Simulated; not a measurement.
# CaGdAlO4 (I4mm): melt, quench and glass, part 3 of 4

What does a liquid and a glass of the formula of CaGdAlO4 (I4mm) look like? Random packing, a short run at 2805 K, a quench and a relaxation.

DFT PBEsol, scalar-relativistic, plane waves, PAW. Earlier steps stand in the parts before.

### Step 14. Relaxing the quenched cell, volume free

Contents of input.yaml:

```yaml
crystal:
  lattice:
    - [5.7718324461, 0.0, 0.0]
    - [0.0, 5.7718324461, 0.0]
    - [0.0, 0.0, 5.7718324461]
  atoms:
    - { symbol: Al, position: [0.7354458014, 0.8028479623, 0.2904787996] }
    - { symbol: Al, position: [0.390598575, 0.4595719212, 0.6134943176] }
    - { symbol: Ca, position: [0.3506254222, 0.3156858171, 0.0461047] }
    - { symbol: Ca, position: [0.9152987107, 0.8126407472, 0.8691473623] }
    - { symbol: Gd, position: [0.8597126596, 0.3015808568, 0.432044616], spin: 7.45 }
    - { symbol: Gd, position: [0.3178129197, 0.9568367388, 0.5397189414], spin: 7.45 }
    - { symbol: O, position: [0.5713224193, 0.2168187275, 0.6952235541] }
    - { symbol: O, position: [0.5739754739, 0.0583990674, 0.2502996341] }
    - { symbol: O, position: [0.6580199711, 0.6582082979, 0.5546507066] }
    - { symbol: O, position: [0.0913240909, 0.1707035407, 0.7483086701] }
    - { symbol: O, position: [0.2552699516, 0.6596625245, 0.8112387714] }
    - { symbol: O, position: [0.7470155556, 0.5685035708, 0.1124055654] }
    - { symbol: O, position: [0.990848576, 0.9498157779, 0.3188432952] }
    - { symbol: O, position: [0.2093503652, 0.4189696488, 0.3832875238] }
basis:
  ecutwfc: 420
kpoints:
  mp_grid: { grid: [1, 1, 1] }
hamiltonian:
  xc: pbesol
scf:
  occupations: { method: gaussian, width: 0.05 }
  lower_state_search: "off"
output:
  forces: true
  stress: true
  eigenvalues: true
  populations: true
  hubbard: { sites: [{ species: Gd, l: f }] }
magnetization:
  spin_polarized: true
relax:
  adjacent_minimum: "off"
  f_tol: 0.05
  max_steps: 45
  cell: { stress_tol: 0.3, fix: [shape] }
```

Started as:

```
dft run input.yaml --threads 8 --pin off --max-ram 14336MiB --backend cpu --events-out ev --progress --plain --runs-dir out
```

Standard output, cut to the lines that bear on the results:

```text
Warning: RAYON_NUM_THREADS=8 ignored (pool sized by the plan → 8); use --threads N
Gd: projections on atomic orbitals take those of the free atom [Kr 4d10] 4f7 5s2 5p6 5d1 6s2, of charge +0.00 (hamiltonian.pseudopotentials.projection_atoms); the dataset's partial waves leave at most 2.5e-4 of an orbital's norm unspanned inside its sphere
[...]
Pseudopotentials: kind: paw
Pseudopotential: Al, paw, valence charge 3, recommended cutoff 420 eV (normal), Al.paw
[...]
spin=Collinear: Resta preconditioning applied to the charge; magnetization (m = ρ↑ − ρ↓) channel mixes plain (no charge-response kernel on spin).
[...]
SCF iter   8: F=—  HF=-27600.354766 eV  |F-HF|=—  |Δ(HF+E_count)|=   3.18e-6  Δρ=1.85e-5 (↑1.77e-5 ↓1.85e-5)  dr2=2.49e-6  dr2_m=8.01e-9  M=14.000 μB ∫|m|=14.051 μB  β_m=0.69  ethr=1.27e-9  ⟨swp⟩=8.5  Hψ=769  notcnv=0
```

### Step 15. The log goes on: the quenched cell relaxed, volume free

The log, continued:

```text
SCF iter   9: F=-27600.354766 eV  HF=-27600.354766 eV  |F-HF|=1.06e-7  |Δ(HF+E_count)|=   1.46e-7  Δρ=3.37e-6 (↑3.37e-6 ↓3.27e-6)  dr2=1.61e-7  dr2_m=1.45e-9  M=14.000 μB ∫|m|=14.051 μB  ethr=1.27e-9  ⟨swp⟩=6.5  Hψ=628  notcnv=0
SCF 3 converged in 9 iterations: F = -27600.354766 eV  dr2 = 1.61e-7
relax step   3: F+E_penalty+E_count = -27600.35476585 eV  Δ(F+E_penalty+E_count) = -2.080e-1 eV  max|allowed force component| = 6.472e-1 eV/Å  Δτ_max = 0.1136 Å  P = -1.171 GPa  Ω = 205.187 Å³  energy of the carried Pulay correction = -3.687e-2 eV  fix = [alpha, beta, gamma, b/a, c/a]  reactions: b/a -0.972, c/a +2.677 GPa; alpha -2.066, beta +4.510, gamma +1.822 GPa/rad  (9 SCF iters, dr2 threshold 1.40e-6 eV, accepted)
[... from here on, the SCF cycles and remarks between the steps are left out ...]
relax step   4: F+E_penalty+E_count = -27600.46007308 eV  Δ(F+E_penalty+E_count) = -1.053e-1 eV  max|allowed force component| = 3.695e-1 eV/Å  Δτ_max = 0.0932 Å  P = -0.207 GPa  Ω = 204.469 Å³  energy of the carried Pulay correction = -3.488e-2 eV  fix = [alpha, beta, gamma, b/a, c/a]  reactions: b/a -0.908, c/a +2.353 GPa; alpha -1.874, beta +4.358, gamma +2.152 GPa/rad  (9 SCF iters, dr2 threshold 1.40e-6 eV, accepted)
relax step   5: F+E_penalty+E_count = -27600.50203233 eV  Δ(F+E_penalty+E_count) = -4.196e-2 eV  max|allowed force component| = 2.012e-1 eV/Å  Δτ_max = 0.0656 Å  P = +0.216 GPa  Ω = 205.084 Å³  energy of the carried Pulay correction = -3.658e-2 eV  fix = [alpha, beta, gamma, b/a, c/a]  reactions: b/a -0.557, c/a +1.874 GPa; alpha -1.660, beta +4.497, gamma +2.585 GPa/rad  (9 SCF iters, dr2 threshold 1.40e-6 eV, accepted)
relax step   6: F+E_penalty+E_count = -27600.55170964 eV  Δ(F+E_penalty+E_count) = -4.968e-2 eV  max|allowed force component| = 3.755e-1 eV/Å  Δτ_max = 0.1991 Å  P = +0.053 GPa  Ω = 206.457 Å³  energy of the carried Pulay correction = -4.037e-2 eV  fix = [alpha, beta, gamma, b/a, c/a]  reactions: b/a -0.666, c/a +2.072 GPa; alpha -1.174, beta +3.798, gamma +2.605 GPa/rad  (9 SCF iters, dr2 threshold 1.40e-6 eV, accepted)
relax step   7: F+E_penalty+E_count = -27600.53277853 eV  Δ(F+E_penalty+E_count) = +1.893e-2 eV  max|allowed force component| = 4.509e-1 eV/Å  Δτ_max = 0.1354 Å  P = +0.623 GPa  Ω = 207.123 Å³  energy of the carried Pulay correction = -4.220e-2 eV  fix = [alpha, beta, gamma, b/a, c/a]  (8 SCF iters, dr2 threshold 1.40e-6 eV, rejected (line search))
relax step   8: F+E_penalty+E_count = -27600.56811116 eV  Δ(F+E_penalty+E_count) = -1.640e-2 eV  max|allowed force component| = 1.746e-1 eV/Å  Δτ_max = 0.0677 Å  P = -0.115 GPa  Ω = 207.437 Å³  energy of the carried Pulay correction = -4.305e-2 eV  fix = [alpha, beta, gamma, b/a, c/a]  reactions: b/a -1.014, c/a +2.257 GPa; alpha -1.101, beta +4.025, gamma +2.675 GPa/rad  (12 SCF iters, accepted)
relax step   9: F+E_penalty+E_count = -27600.58016070 eV  Δ(F+E_penalty+E_count) = -1.205e-2 eV  max|allowed force component| = 1.159e-1 eV/Å  Δτ_max = 0.0527 Å  P = +0.025 GPa  Ω = 207.795 Å³  energy of the carried Pulay correction = -4.403e-2 eV  fix = [alpha, beta, gamma, b/a, c/a]  reactions: b/a -1.039, c/a +2.558 GPa; alpha -1.096, beta +3.473, gamma +2.671 GPa/rad  (8 SCF iters, dr2 threshold 1.40e-6 eV, accepted)
relax step  10: F+E_penalty+E_count = -27600.57955295 eV  Δ(F+E_penalty+E_count) = +6.077e-4 eV  max|allowed force component| = 5.694e-2 eV/Å  Δτ_max = 0.0214 Å  P = -0.115 GPa  Ω = 208.414 Å³  energy of the carried Pulay correction = -4.572e-2 eV  fix = [alpha, beta, gamma, b/a, c/a]  reactions: b/a -1.017, c/a +2.327 GPa; alpha -1.116, beta +3.474, gamma +2.643 GPa/rad  (7 SCF iters, dr2 threshold 8.39e-7 eV, accepted)
relax step  11: F+E_penalty+E_count = -27600.58172946 eV  Δ(F+E_penalty+E_count) = -2.177e-3 eV  max|allowed force component| = 1.188e-2 eV/Å  Δτ_max = 0.0129 Å  P = -0.001 GPa  Ω = 208.014 Å³  energy of the carried Pulay correction = -4.463e-2 eV  fix = [alpha, beta, gamma, b/a, c/a]  reactions: b/a -1.076, c/a +2.430 GPa; alpha -1.101, beta +3.524, gamma +2.658 GPa/rad  (7 SCF iters, dr2 threshold 2.03e-7 eV, accepted)
relax step  12: F+E_penalty+E_count = -27600.64412667 eV  Δ(F+E_penalty+E_count) = -6.240e-2 eV  max|allowed force component| = 1.127e-2 eV/Å  Δτ_max = 0.0000 Å  P = +0.526 GPa  Ω = 208.014 Å³  fix = [alpha, beta, gamma, b/a, c/a]  reactions: b/a -1.089, c/a +2.431 GPa; alpha -1.096, beta +3.527, gamma +2.665 GPa/rad  stress off target by 5.26e-1 GPa on what of the cell is left free  SCF on the basis re-selected at this cell (its energy is not comparable with the rows above)  (7 SCF iters)
relax step  13: F+E_penalty+E_count = -27600.64242354 eV  Δ(F+E_penalty+E_count) = +1.703e-3 eV  max|allowed force component| = 1.975e-2 eV/Å  Δτ_max = 0.0147 Å  P = +0.068 GPa  Ω = 209.407 Å³  energy of the carried Pulay correction = -4.216e-3 eV  fix = [alpha, beta, gamma, b/a, c/a]  reactions: b/a -1.110, c/a +2.446 GPa; alpha -1.121, beta +3.340, gamma +2.687 GPa/rad  (7 SCF iters, dr2 threshold 6.90e-7 eV, accepted)
iter 1 solved again at ethr=2.57e-7 eV; its pass at ethr=3.10e-3 eV (dr2=2.83e-4 eV) is discarded
SCF iter   1: F=—  HF=-27600.642338 eV  |F-HF|=—  |Δ(HF+E_count)|=         —  Δρ=2.58e-5 (↑2.58e-5 ↓2.58e-5)  dr2=2.42e-7  dr2_m=1.89e-9  M=14.000 μB ∫|m|=14.045 μB  β_m=0.30  ethr=2.57e-7  ⟨swp⟩=3.5  Hψ=1184  notcnv=0
eigensolver tolerance schedule: the retry pair's looser diagonalisation over-reported the residual by 1168.86 of it (diagonalisation noise at 0.11 of the residual, at the tolerance the schedule requests for it); recorded, not acted on — ethr = c·dr2/N_el stays at c = 1.0e-1
preconditioner: auto → Resta (q_TF=auto, 2.451 Å⁻¹)  ε∞=4.6  [insulator: Δε(μ)=3.082 eV  Ē_g=13.643 eV  σ=0.050 eV  W_gap=1.00  n_scr=56 (ndim 8)  ℏωp=25.9 eV  f_vac=0.119  D(μ)=0.00/eV (n_scr^D=0)  ε∞_Penn≈4.6]
spin=Collinear: Resta preconditioning applied to the charge; magnetization (m = ρ↑ − ρ↓) channel mixes plain (no charge-response kernel on spin).
SCF iter   2: F=—  HF=-27600.642381 eV  |F-HF|=—  |Δ(HF+E_count)|=   4.28e-5  Δρ=1.81e-5 (↑1.81e-5 ↓1.81e-5)  dr2=1.34e-7  dr2_m=1.01e-9  M=14.000 μB ∫|m|=14.045 μB  β_m=0.60  ethr=2.20e-10  ⟨swp⟩=3.0  Hψ=292  notcnv=0
SCF iter   3: F=—  HF=-27600.642422 eV  |F-HF|=—  |Δ(HF+E_count)|=   4.11e-5  Δρ=3.95e-6 (↑3.83e-6 ↓3.95e-6)  dr2=5.51e-8  dr2_m=1.46e-10  M=14.000 μB ∫|m|=14.045 μB  β_m=0.56  ethr=1.22e-10  ⟨swp⟩=2.0  Hψ=216  notcnv=0
SCF iter   4: F=—  HF=-27600.642423 eV  |F-HF|=—  |Δ(HF+E_count)|=   9.55e-7  Δρ=1.81e-6 (↑1.78e-6 ↓1.81e-6)  dr2=8.92e-9  dr2_m=6.33e-11  M=14.000 μB ∫|m|=14.045 μB  β_m=0.72  ethr=5.01e-11  ⟨swp⟩=2.0  Hψ=214  notcnv=0
SCF iter   5: F=-27600.642423 eV  HF=-27600.642423 eV  |F-HF|=5.74e-8  |Δ(HF+E_count)|=   2.67e-7  Δρ=8.09e-7 (↑7.74e-7 ↓8.09e-7)  dr2=2.68e-9  dr2_m=1.45e-11  M=14.000 μB ∫|m|=14.045 μB  ethr=4.58e-12  ⟨swp⟩=6.5  Hψ=536  notcnv=0
SCF 14 converged in 5 iterations: F = -27600.642423 eV  dr2 = 2.68e-9
relax step  14: F+E_penalty+E_count = -27600.64242347 eV  Δ(F+E_penalty+E_count) = +7.778e-8 eV  max|allowed force component| = 1.975e-2 eV/Å  Δτ_max = 0.0000 Å  P = +0.079 GPa  Ω = 209.407 Å³  fix = [alpha, beta, gamma, b/a, c/a]  reactions: b/a -1.110, c/a +2.446 GPa; alpha -1.121, beta +3.340, gamma +2.688 GPa/rad  stress off target by 7.92e-2 GPa on what of the cell is left free  SCF on the basis re-selected at this cell (its energy is not comparable with the rows above)  (5 SCF iters)
basis re-selected at this cell: Δ(F+E_penalty+E_count) = +7.778e-8 eV, ΔP = +0.011 GPa vs the last step (what re-selecting the basis moved, of the pressure what is left beyond the Pulay correction that the steps carried, after the strain that the cell walked since its last selection, with what the two solves' SCF thresholds leave and, on support functions, any second-order correction that the steps lacked; it is no measure of the basis error at this ecutwfc). This SCF's stress stands 7.92e-2 GPa from its target on what of the cell is left free (relax.cell.stress_tol is 3.00e-1 GPa) and its largest allowed force component is 1.97e-2 eV/Å (relax.f_tol is 5.00e-2 eV/Å): within both
SCF converged after 5 iterations
Magnetization: 14.0000 μB (62.0000 up, 48.0000 down)
Absolute magnetization: 14.0472 μB (∫|ρ↑−ρ↓|, with the PAW one-centre terms)
Spin contamination: 0.0154 ħ² per cell (⟨S²⟩ above its minimum at these occupations)
Per-site moments (μB) at R_I (Å): [(0.0002902965554921371, 0.7208162271967993), (0.00039730825330273515, 0.7154688884565414), (0.0010415831817290212, 0.9221745719027186), (0.0013184423763894734, 0.8927545612119147), (6.7275072071727156, 0.8938524817888127), (6.716016145239646, 0.8891670655512907), (0.0013623515963835907, 0.7205559092316264), (0.0035652539632920945, 0.7381835448082079), (0.0005909594834177537, 0.7238850996101435), (0.020309840602110427, 0.8891670655512907), (-0.0018127576675128151, 0.7154688884565414), (0.0012461705046654475, 0.7208162271967993), (-1.1106575261233868e-5, 0.7252751728582528), (0.0011404224842770704, 0.7222464441405111)]
Free energy (F): -27600.642423 eV
Harris-Foulkes:  -27600.642423 eV  (|F-HF|=5.74e-8)
Internal energy: -27600.642423 eV  (E = F + TS)
E sigma→0 (E₀):  -27600.642423 eV
Fermi energy:    8.176681 eV
--- Per-component energies (eV) ---
  E_band       = -426.656893
  E_kinetic    = 2829.446722
  E_local      = -9968.884115  (includes V_loc(G=0)·N_el)
  E_nonlocal   = 1120.365483
  E_hartree    = 3946.635812
  E_xc         = -1406.187523
  E_vxc        = -1663.976532  (∫ρ·V_xc dr)
  E_paw        = -16498.413452  (= ΣΔE_a)
  E_vpaw       = -636.900326  (= ΣTr[D̂ρ^β])
  E_aug_tail   = 0.019713  (compensation charges beyond the density's cutoff)
  E_ewald      = -7625.505574
  E_core_change = 1.880512  (= ΣΔE_core)
  E_smearing   = -0.000000  (= −TS)
  E_closure    = -0.000000  (closes the sum)
  Σ components = -27600.642423   (vs F -27600.642423, Δ=0.00e0)
--- Forces (eV/Å), atoms counted from 1 ---
  atom   1  Al     0.00941528     0.00029341     0.00087466
  atom   2  Al    -0.00494005    -0.00044326    -0.00017755
  atom   3  Ca     0.00444888     0.01931868     0.00361780
  atom   4  Ca     0.00134837     0.00668377    -0.00444629
  atom   5  Gd     0.01405950    -0.00893458     0.00416623
  atom   6  Gd    -0.01320172    -0.01974729    -0.00957100
  atom   7  O      0.00665770     0.01184574     0.00296112
  atom   8  O     -0.00223379     0.00428787     0.00543611
  atom   9  O      0.00798366    -0.00143929    -0.01167876
  atom  10  O     -0.00780877     0.00355708     0.01185077
  atom  11  O      0.00004582    -0.00204373    -0.00961899
  atom  12  O     -0.01244625    -0.01732797    -0.00486688
  atom  13  O     -0.00117313     0.00763135     0.00797990
  atom  14  O     -0.00213485    -0.00369317     0.00346519
  max |Σ_I F_I| component: 2.06e-5 eV/Å
--- Stress (GPa, compression-positive) ---
       -1.256679      -2.687621      -3.340167
       -2.687616      -1.031223       1.121268
       -3.340164       1.121289       2.525515
  P = ⅓ Tr σ = 0.0792 GPa (0.792 kbar)
--- Band table (eV) ---
  k-point 0 ↑: bands = ["-35.8856", "-35.5818", "-31.4676", "-31.3238", "-14.2060", "-13.8135", "-13.6822", "-13.5060", "-13.2818", "-13.0803", "-12.8358", "-12.7155", "-12.6774", "-12.6422", "-12.5361", "-12.5047", "-10.9571", "-9.8692", "-9.5162", "-9.2333", "-9.0634", "-8.9074", "-8.7454", "-7.6612", "1.3689", "2.2494", "2.9198", "3.0204", "3.2707", "3.5893", "3.7686", "3.8136", "4.0780", "4.1095", "4.2705", "4.4155", "4.4525", "4.4583", "4.5226", "4.5632", "4.6025", "4.6237", "4.6836", "4.7362", "4.8210", "4.8566", "4.8713", "4.9121", "4.9911", "5.0073", "5.1183", "5.2749", "5.3195", "5.4237", "5.4981", "5.5968", "5.7239", "5.8324", "6.0406", "6.3640", "6.5020", "6.6355", "10.0817", "11.5542", "11.7466", "11.9937", "12.1818", "12.5252", "12.8835", "13.0340", "13.2713", "13.3172", "13.5731", "13.7132", "13.8666", "14.0041", "14.2370"]
  k-point 0 ↓: bands = ["-32.8703", "-32.5726", "-31.4657", "-31.3224", "-13.0565", "-12.8482", "-12.8123", "-12.7337", "-12.6433", "-12.5566", "-12.2809", "-11.9908", "-11.7720", "-11.5002", "-11.1916", "-11.0993", "-10.6643", "-9.7290", "-9.3664", "-9.1351", "-8.7813", "-8.6593", "-8.3485", "-7.1255", "1.4049", "2.2997", "3.0477", "3.1263", "3.3348", "3.7409", "3.8889", "3.9546", "4.2652", "4.3406", "4.4657", "4.7056", "4.8747", "5.0292", "5.1809", "5.2128", "5.2748", "5.4048", "5.5751", "5.6994", "5.7894", "6.0644", "6.2428", "6.3334", "9.7178", "9.7804", "9.8251", "9.8572", "9.9060", "9.9711", "9.9813", "10.0350", "10.0992", "10.1624", "10.2024", "10.2732", "10.3435", "10.3586", "10.4522", "12.0404", "12.1460", "12.3913", "12.6011", "12.9205", "13.0998", "13.1744", "13.3450", "13.5900", "13.8563", "14.1388", "14.2194", "14.4132", "14.5799"]
--- Relaxed structure (12 steps of the walk, 11 accepted, 2 SCFs on fresh bases) ---
  F+E_penalty+E_count = -27600.64242347 eV   max|allowed force component| = 1.975e-2 eV/Å   (the final SCF, on the basis selected at the relaxed cell)
  cell:  # Å, volume = 209.4075 Å³
    - [5.938326405982912, 1.052586535129792e-111, 3.6547076852466107e-112]
    - [1.052586535129792e-111, 5.938326405982912, 4.547585449760117e-111]
    - [3.6547076852466107e-112, 4.547585449760117e-111, 5.938326405982912]
  atoms:
    - { symbol: Al, position: [0.7415936102179616, 0.7966410803080604, 0.3102407984908563] }
    - { symbol: Al, position: [0.39890773097984983, 0.4993589827626189, 0.5933909029969004] }
    - { symbol: Ca, position: [0.4249190018321152, 0.3368903124541189, 0.05493601467303781] }
    - { symbol: Ca, position: [0.9140815969187253, 0.7871659958204421, 0.8761755833445275] }
    - { symbol: Gd, position: [0.8643453387733192, 0.26847849387257133, 0.44077384893904237] }
    - { symbol: Gd, position: [0.3148788169794838, 0.9878524780913636, 0.5449669225703607] }
    - { symbol: O, position: [0.5403274100087586, 0.26198650118065525, 0.6943032936719672] }
    - { symbol: O, position: [0.5778426436368189, 0.043639287893384136, 0.25554636601046854] }
    - { symbol: O, position: [0.6330520329751343, 0.6986697529116848, 0.5670487040348442] }
    - { symbol: O, position: [0.0343853535163626, 0.12508075384625833, 0.7300452182949382] }
    - { symbol: O, position: [0.24256277246047253, 0.6647785270866311, 0.776431101704232] }
    - { symbol: O, position: [0.7411819169817389, 0.5547932989426936, 0.14260862779333983] }
    - { symbol: O, position: [1.0057981557002653, 0.9301981841455134, 0.30532814610610415] }
    - { symbol: O, position: [0.23274411121899338, 0.39471154958400384, 0.3734509289693807] }
--- Löwdin populations: 14 sites ---
  site symbol       q [e]    m [muB]
     0     Al      1.8585     0.0021
     1     Al      1.8508     0.0015
     2     Ca      8.2061    -0.0002
     3     Ca      8.1830    -0.0005
     4     Gd     17.0270     6.9552
     5     Gd     17.1500     6.9473
     6      O      6.8356     0.0103
     7      O      6.8397     0.0127
     8      O      6.8449     0.0028
     9      O      6.7220     0.0401
    10      O      6.9507     0.0009
    11      O      6.9946     0.0049
    12      O      6.7703     0.0080
    13      O      6.8711     0.0076
  spilling = 0.008143 (of n_electrons = 110.000000)
--- Occupation matrices: 2 shells (Löwdin-built; ε = 2.00e-2, provisional) ---
  Gd4 f_4F: site group C1 (1)
  Gd4 f_4F up     Tr n = 6.9937  λ = 0.998 0.999 0.999 0.999 0.999 1.000 1.000  [7× z3 0.14 A(1.00)]
  Gd4 f_4F dn     Tr n = 0.1453  λ = 0.007 0.009 0.011 0.018 0.024 0.030 0.046  [7× z3 0.14 A(1.00)]
  Gd5 f_4F: site group C1 (1)
  Gd5 f_4F up     Tr n = 6.9925  λ = 0.998 0.998 0.999 0.999 0.999 1.000 1.000  [7× z3 0.14 A(1.00)]
  Gd5 f_4F dn     Tr n = 0.1514  λ = 0.005 0.010 0.011 0.019 0.027 0.036 0.043  [7× z3 0.14 A(1.00)]
  Tr n, λ and their labels are of the run-group-symmetrised matrices; stabiliser: 1 of 2 elements of G0×{1,Θ} (closed), max defect 8.3e-16 at τ = 4.2e-3
```

Run time: 9.2 s. Hardware: 8 threads of Intel Xeon 6975P-C (Granite Rapids), shared host; peak memory 0.5 GiB.

Step by step:

```csv
step,energy from step 1 (eV/cell),largest force component (eV/Å),pressure (GPa),volume (Å³)
1,0.0000,1.5346,4.37,192.28
2,-0.6167,0.8601,-1.75,204.86
3,-0.8248,0.6472,-1.17,205.19
4,-0.9301,0.3695,-0.21,204.47
5,-0.9720,0.2012,0.22,205.08
6,-1.0217,0.3755,0.05,206.46
7x,-1.0028,0.4509,0.62,207.12
8,-1.0381,0.1746,-0.11,207.44
9,-1.0502,0.1159,0.02,207.80
10,-1.0496,0.0569,-0.12,208.41
11,-1.0517,0.0119,0.00,208.01
12,-1.1141,0.0113,0.53,208.01
13,-1.1124,0.0197,0.07,209.41
14,-1.1124,0.0197,0.08,209.41
```

Step 1 is the start. Steps 12, 14 repeat the geometry before on a plane-wave basis chosen anew for that cell, so the energy can jump there without any move; the table keeps such jumps. 1 step was tried and not accepted (7; marked x where the table lists them).

| input's cell | before | after | change |
| --- | --- | --- | --- |
| a (Å) | 5.772 | 5.938 | +2.9 % |
| b (Å) | 5.772 | 5.938 | +2.9 % |
| c (Å) | 5.772 | 5.938 | +2.9 % |
| volume (Å³/atom) | 13.73 | 14.96 | +8.9 % |

The atom that moved most is Ca3, by 0.46 Å, apart from the change of the cell.

(Continued in part 4 of 4.)
